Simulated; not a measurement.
# Ti3InC: energy over volume and cell shape, part 2 of 2

How does the energy of Ti₃InC (Pm-3m, No. 221; 5 atoms in the cell) change over two coordinates at once? A grid of runs gives the map.

DFT PBE, scalar-relativistic, plane waves, PAW.

## Step 7: Grid point (16.128 Å³, 1.027)

Contents of input.yaml:

```yaml
crystal:
  lattice:
    - [4.2819927729, 0.0, 0.0]
    - [0.0, 4.2819927729, 0.0]
    - [0.0, 0.0, 4.398034777]
  atoms:
    - { symbol: Ti, position: [0.5, 0.5, 0.0] }
    - { symbol: Ti, position: [0.5, 0.0, 0.5] }
    - { symbol: Ti, position: [0.0, 0.5, 0.5] }
    - { symbol: In, position: [0.0, 0.0, 0.0] }
    - { symbol: C, position: [0.5, 0.5, 0.5] }
basis:
  ecutwfc: 520.0
kpoints:
  mp_grid: { grid: [10, 10, 10] }
hamiltonian:
  xc: pbe
scf:
  occupations: { method: gaussian, width: 0.15 }
output:
  forces: true
  stress: true
  eigenvalues: true
```

Started as:

```
$ dft run input.yaml --threads 2 --pin off --max-ram 4096MiB --backend cpu --events-out ev --progress --plain --runs-dir out
```

Output, shortened:

```text
[...]
SCF converged after 7 iterations
Free energy (F): -13350.505764 eV
[...]
E sigma→0 (E₀):  -13350.484016 eV
Entropy (-TS):   -0.043497 eV (-8.699 meV/atom)
Fermi energy:    13.008072 eV
[...]
--- Forces (eV/Å), atoms counted from 1 ---
  atom   1  Ti     0.00000000     0.00000000     0.00000000
  atom   2  Ti     0.00000000     0.00000000     0.00000000
  atom   3  Ti     0.00000000    -0.00000000     0.00000000
  atom   4  In    -0.00000000     0.00000000     0.00000000
  atom   5  C      0.00000000     0.00000000     0.00000000
[...]
--- Stress (GPa, compression-positive) ---
       -5.202982       0.000000       0.000000
        0.000000      -5.202982       0.000000
        0.000000       0.000000      -9.740188
  P = ⅓ Tr σ = -6.7154 GPa (-67.154 kbar)
--- Band table (eV; the first three rows and the last of 126) ---
[...]
```

Wall time 11 s (2 threads of Arm Neoverse V1, shared host); peak memory 0.6 GiB.

That is 22 meV/atom from the zero.

## Step 8: The run at (14.087 Å³, 1.055)

Edit input.yaml of step 7 so:

```diff
@@ -2,5 +2,5 @@
   lattice:
-    - [4.2819927729, 0.0, 0.0]
-    - [0.0, 4.2819927729, 0.0]
-    - [0.0, 0.0, 4.398034777]
+    - [4.0568823086, 0.0, 0.0]
+    - [0.0, 4.0568823086, 0.0]
+    - [0.0, 0.0, 4.2796051473]
   atoms:
```

Started as:

```
$ dft run input.yaml --threads 2 --pin off --max-ram 4096MiB --backend cpu --events-out ev --progress --plain --runs-dir out
```

Output, shortened:

```text
[...]
SCF converged after 6 iterations
Free energy (F): -13350.243068 eV
[...]
E sigma→0 (E₀):  -13350.222793 eV
Entropy (-TS):   -0.040550 eV (-8.110 meV/atom)
Fermi energy:    15.187345 eV
[...]
--- Forces (eV/Å), atoms counted from 1 ---
  atom   1  Ti     0.00000000     0.00000000     0.00000000
  atom   2  Ti    -0.00000000     0.00000000     0.00000000
  atom   3  Ti     0.00000000     0.00000000     0.00000000
  atom   4  In     0.00000000     0.00000000     0.00000000
  atom   5  C      0.00000000     0.00000000     0.00000000
[...]
--- Stress (GPa, compression-positive) ---
       19.954270       0.000000       0.000000
        0.000000      19.954270       0.000000
        0.000000       0.000000       5.667643
  P = ⅓ Tr σ = 15.1921 GPa (151.921 kbar)
--- Band table (eV; the first three rows and the last of 126) ---
[...]
```

Run time: 9.7 s. Hardware: 2 threads of Arm Neoverse V1, shared host; peak memory 0.57 GiB.

On the map this point reads 75 meV/atom.

## Step 9: Grid point (16.537 Å³, 1.000)

Edit input.yaml of step 8 so:

```diff
@@ -2,5 +2,5 @@
   lattice:
-    - [4.0568823086, 0.0, 0.0]
-    - [0.0, 4.0568823086, 0.0]
-    - [0.0, 0.0, 4.2796051473]
+    - [4.3565453936, 0.0, 0.0]
+    - [0.0, 4.3565453936, 0.0]
+    - [0.0, 0.0, 4.3565453936]
   atoms:
@@ -23 +23,5 @@
   eigenvalues: true
+  write_density: true
+  write_potential: true
+  elf: true
+  volumetric_format: npy
```

Started as:

```
$ dft run input.yaml --threads 2 --pin off --max-ram 4096MiB --backend cpu --events-out ev --progress --plain --runs-dir out
```

Output, shortened:

```text
[...]
SCF converged after 6 iterations
Free energy (F): -13350.420997 eV
[...]
E sigma→0 (E₀):  -13350.399382 eV
Entropy (-TS):   -0.043231 eV (-8.646 meV/atom)
Fermi energy:    12.633592 eV
[...]
--- Forces (eV/Å), atoms counted from 1 ---
  atom   1  Ti     0.00000000    -0.00000000    -0.00000000
  atom   2  Ti    -0.00000000    -0.00000000     0.00000000
  atom   3  Ti     0.00000000    -0.00000000    -0.00000000
  atom   4  In    -0.00000000     0.00000000     0.00000000
  atom   5  C      0.00000000     0.00000000    -0.00000000
[...]
--- Stress (GPa, compression-positive) ---
       -9.615543       0.000000       0.000000
        0.000000      -9.615543      -0.000000
        0.000000      -0.000000      -9.615543
  P = ⅓ Tr σ = -9.6155 GPa (-96.155 kbar)
--- Band table (eV; the first three rows and the last of 56) ---
[...]
```

Run time: 7.8 s. Hardware: 2 threads of Arm Neoverse V1, shared host; peak memory 0.48 GiB.

Density in a lattice plane of the grid's cell (edges 4.36 and 4.36 Å, at 0.500 of the third edge), which holds Ti and C.

Values in e/Å³, 12 rows by 12 columns:
```
 0.11  0.12  0.12  0.21  1.12  5.02  7.74  5.02  1.12  0.21  0.12  0.12
 0.13  0.12  0.13  0.17  0.36  1.16  1.98  1.16  0.36  0.17  0.13  0.12
 0.25  0.21  0.17  0.18  0.27  0.41  0.51  0.41  0.27  0.18  0.17  0.21
 1.94  1.12  0.36  0.27  0.42  0.70  0.88  0.70  0.42  0.27  0.36  1.12
 7.73  5.02  1.16  0.41  0.70  1.33  1.61  1.33  0.70  0.41  1.16  5.02
10.18  7.74  1.98  0.51  0.88  1.61  1.64  1.61  0.88  0.51  1.98  7.74
 7.73  5.02  1.16  0.41  0.70  1.33  1.61  1.33  0.70  0.41  1.16  5.02
 1.94  1.12  0.36  0.27  0.42  0.70  0.88  0.70  0.42  0.27  0.36  1.12
 0.25  0.21  0.17  0.18  0.27  0.41  0.51  0.41  0.27  0.18  0.17  0.21
 0.13  0.12  0.13  0.17  0.36  1.16  1.98  1.16  0.36  0.17  0.13  0.12
 0.11  0.12  0.12  0.21  1.12  5.02  7.74  5.02  1.12  0.21  0.12  0.12
 0.11  0.11  0.13  0.25  1.94  7.73 10.18  7.73  1.94  0.25  0.13  0.11
```
Columns run along the first of these edges and rows up along the second, over one cell in 12 and 12 even steps from the bottom left corner. Atoms in the plane (fractional): Ti at (0.50, 0.00), Ti at (0.00, 0.50), C at (0.50, 0.50).

ELF in the same plane.

Ten even steps from '0' (0.00) to '9' (0.78):
```
665431136863136863113456
555432124777677742123455
333332112456665421123333
112222221223332212222221
111112333333333333321111
432112357777777775321123
776421368999999986312467
678632369998789996323687
136752369973137996325763
005752369851015896325750
136752369973137996325763
678632369998789996323687
776421368999999986312467
432112357777777775321123
111112333333333333321111
112222221223332212222221
333332112456665421123333
555432124777677742123455
665431136863136863113456
665431136850005863113456
```
Columns run along the first of these edges and rows up along the second, over one cell in 24 and 20 even steps from the bottom left corner. Atoms in the plane (fractional): Ti at (0.50, 0.00), Ti at (0.00, 0.50), C at (0.50, 0.50).

Both are smooth fields of the valence electrons: close to the nuclei they are not physical.

Maxima of ELF outside the ion cores: 0.80 in the shell around C, 0.7 Å from C; 0.52 between the atoms, 2.2 Å from Ti.

That is 39 meV/atom from the zero.

## Step 10: Point (14.087 Å³, 1.000)

Edit input.yaml of step 9 so:

```diff
@@ -2,5 +2,5 @@
   lattice:
-    - [4.3565453936, 0.0, 0.0]
-    - [0.0, 4.3565453936, 0.0]
-    - [0.0, 0.0, 4.3565453936]
+    - [4.1298046251, 0.0, 0.0]
+    - [0.0, 4.1298046251, 0.0]
+    - [0.0, 0.0, 4.1298046251]
   atoms:
@@ -23,5 +23 @@
   eigenvalues: true
-  write_density: true
-  write_potential: true
-  elf: true
-  volumetric_format: npy
```

Started as:

```
$ dft run input.yaml --threads 2 --pin off --max-ram 4096MiB --backend cpu --events-out ev --progress --plain --runs-dir out
```

Output, shortened:

```text
[...]
SCF converged after 6 iterations
Free energy (F): -13350.356977 eV
[...]
E sigma→0 (E₀):  -13350.339308 eV
Entropy (-TS):   -0.035338 eV (-7.068 meV/atom)
Fermi energy:    15.219282 eV
[...]
--- Forces (eV/Å), atoms counted from 1 ---
  atom   1  Ti     0.00000000    -0.00000000    -0.00000000
  atom   2  Ti    -0.00000000    -0.00000000    -0.00000000
  atom   3  Ti     0.00000000     0.00000000     0.00000000
  atom   4  In    -0.00000000    -0.00000000     0.00000000
  atom   5  C      0.00000000    -0.00000000    -0.00000000
[...]
--- Stress (GPa, compression-positive) ---
       14.607041       0.000000      -0.000000
        0.000000      14.607041       0.000000
        0.000000       0.000000      14.607041
  P = ⅓ Tr σ = 14.6070 GPa (146.070 kbar)
--- Band table (eV; the first three rows and the last of 56) ---
[...]
```

Wall time 4.5 s (2 threads of Arm Neoverse V1, shared host); peak memory 0.45 GiB.

On the map this point reads 52 meV/atom.

## Step 11: Point (14.495 Å³, 1.055)

Edit input.yaml of step 10 so:

```diff
@@ -2,5 +2,5 @@
   lattice:
-    - [4.1298046251, 0.0, 0.0]
-    - [0.0, 4.1298046251, 0.0]
-    - [0.0, 0.0, 4.1298046251]
+    - [4.0956764778, 0.0, 0.0]
+    - [0.0, 4.0956764778, 0.0]
+    - [0.0, 0.0, 4.3205291164]
   atoms:
```

Started as:

```
$ dft run input.yaml --threads 2 --pin off --max-ram 4096MiB --backend cpu --events-out ev --progress --plain --runs-dir out
```

Output, shortened:

```text
Warning: RAYON_NUM_THREADS=2 ignored (pool sized by the plan → 2); use --threads N
[...]
[... 5 set-up lines as earlier in the session ...]
[...]
Crystal: 5 atoms, lattice volume = 72.475 Å³
Basis set: ecut = 520 eV, 1929 PW (Γ), exchange–correlation on 64×64×72 points (8 copies of the dense FFT grid, shifted against one another)
Bands: 32, of which v1, the nominal top of the filled ones, is band 27 counted from 1 (26 counted from 0)
[... 1 set-up line as earlier in the session ...]
Space group: P4/mmm (ITA 123), of the structure as read, at distance tolerance 4.2e-5 Å
k-points: 126 of 1000
[...]
SCF iter   1: F=—  HF=-13350.411998 eV  |F-HF|=—  |Δ(HF+E_count)|=         —  Δρ=7.23e-3  dr2=5.14e-2  ethr=1.77e-3  ⟨swp⟩=4.8  Hψ=15871  notcnv=0
[...]
SCF iter   6: F=-13350.400216 eV  HF=-13350.400216 eV  |F-HF|=3.88e-8  |Δ(HF+E_count)|=   1.75e-7  Δρ=1.11e-5  dr2=8.79e-8  ethr=1.89e-10  ⟨swp⟩=4.8  Hψ=17888  notcnv=0
[...]
SCF converged after 6 iterations
Free energy (F): -13350.400216 eV
[...]
E sigma→0 (E₀):  -13350.379168 eV
Entropy (-TS):   -0.042096 eV (-8.419 meV/atom)
Fermi energy:    14.702188 eV
[...]
--- Forces (eV/Å), atoms counted from 1 ---
  atom   1  Ti    -0.00000000    -0.00000000    -0.00000000
  atom   2  Ti     0.00000000    -0.00000000    -0.00000000
  atom   3  Ti     0.00000000     0.00000000     0.00000000
  atom   4  In    -0.00000000     0.00000000     0.00000000
  atom   5  C      0.00000000    -0.00000000    -0.00000000
[...]
--- Stress (GPa, compression-positive) ---
       13.947539      -0.000000      -0.000000
       -0.000000      13.947539       0.000000
       -0.000000       0.000000       0.969691
  P = ⅓ Tr σ = 9.6216 GPa (96.216 kbar)
--- Band table (eV; the first three rows and the last of 126) ---
[...]
```

Wall time 10 s (2 threads of Arm Neoverse V1, shared host); peak memory 0.58 GiB.

On the map this point reads 43 meV/atom.

## Step 12: All points together

49 points were computed. Energies in meV/atom, from the relaxed crystal:

| c/a of the conventional cell ↓, volume per atom (Å³) → | 14.087 | 14.495 | 14.903 | 15.312 | 15.720 | 16.128 | 16.537 |
| --- | --- | --- | --- | --- | --- | --- | --- |
| 1.083 | 103 | 69 | 49 | 41 | 43 | 54 | 72 |
| 1.055 | 75 | 43 | 25 | 19 | 22 | 34 | 54 |
| 1.027 | 58 | 28 | 10 | 5 | 9 | 22 | 43 |
| 1.000 | 52 | 22 | 5 | 0 | 5 | 18 | 39 |
| 0.974 | 58 | 28 | 11 | 5 | 9 | 22 | 43 |
| 0.948 | 76 | 45 | 27 | 20 | 24 | 36 | 56 |
| 0.923 | 107 | 74 | 54 | 46 | 48 | 58 | 77 |

The pressure (GPa) at each point:

| c/a of the conventional cell ↓, volume per atom (Å³) → | 14.087 | 14.495 | 14.903 | 15.312 | 15.720 | 16.128 | 16.537 |
| --- | --- | --- | --- | --- | --- | --- | --- |
| 1.083 | 15.9 | 10.3 | 5.4 | 1.2 | −2.5 | −5.8 | −8.6 |
| 1.055 | 15.2 | 9.6 | 4.8 | 0.5 | −3.2 | −6.4 | −9.2 |
| 1.027 | 14.8 | 9.2 | 4.4 | 0.1 | −3.5 | −6.7 | −9.5 |
| 1.000 | 14.6 | 9.1 | 4.2 | 0.0 | −3.6 | −6.8 | −9.6 |
| 0.974 | 14.8 | 9.2 | 4.4 | 0.1 | −3.5 | −6.7 | −9.5 |
| 0.948 | 15.2 | 9.6 | 4.8 | 0.5 | −3.1 | −6.4 | −9.2 |
| 0.923 | 15.9 | 10.3 | 5.5 | 1.2 | −2.5 | −5.8 | −8.6 |

## Step 13: Outcome

What follows sums up all 2 parts.

| quantity | value |
| --- | --- |
| lowest point | (15.312 Å³, 1.000), 0 meV/atom |
| highest computed point | (14.087 Å³, 0.923), 107 meV/atom above the lowest |
| pressure (GPa) | −9.6 at (16.537 Å³, 1.000) to 15.9 at (14.087 Å³, 0.923); 0.0 at the lowest point |
| time for all points | 8.7 min on 2 threads, shared host |

The lowest computed point is at (15.312 Å³, 1.000), which is the relaxed crystal itself. No other kind of well shows on this grid. The highest computed point, (14.087 Å³, 0.923), lies 107 meV/atom above the lowest. Round the minimum the two coordinates are nearly uncoupled.
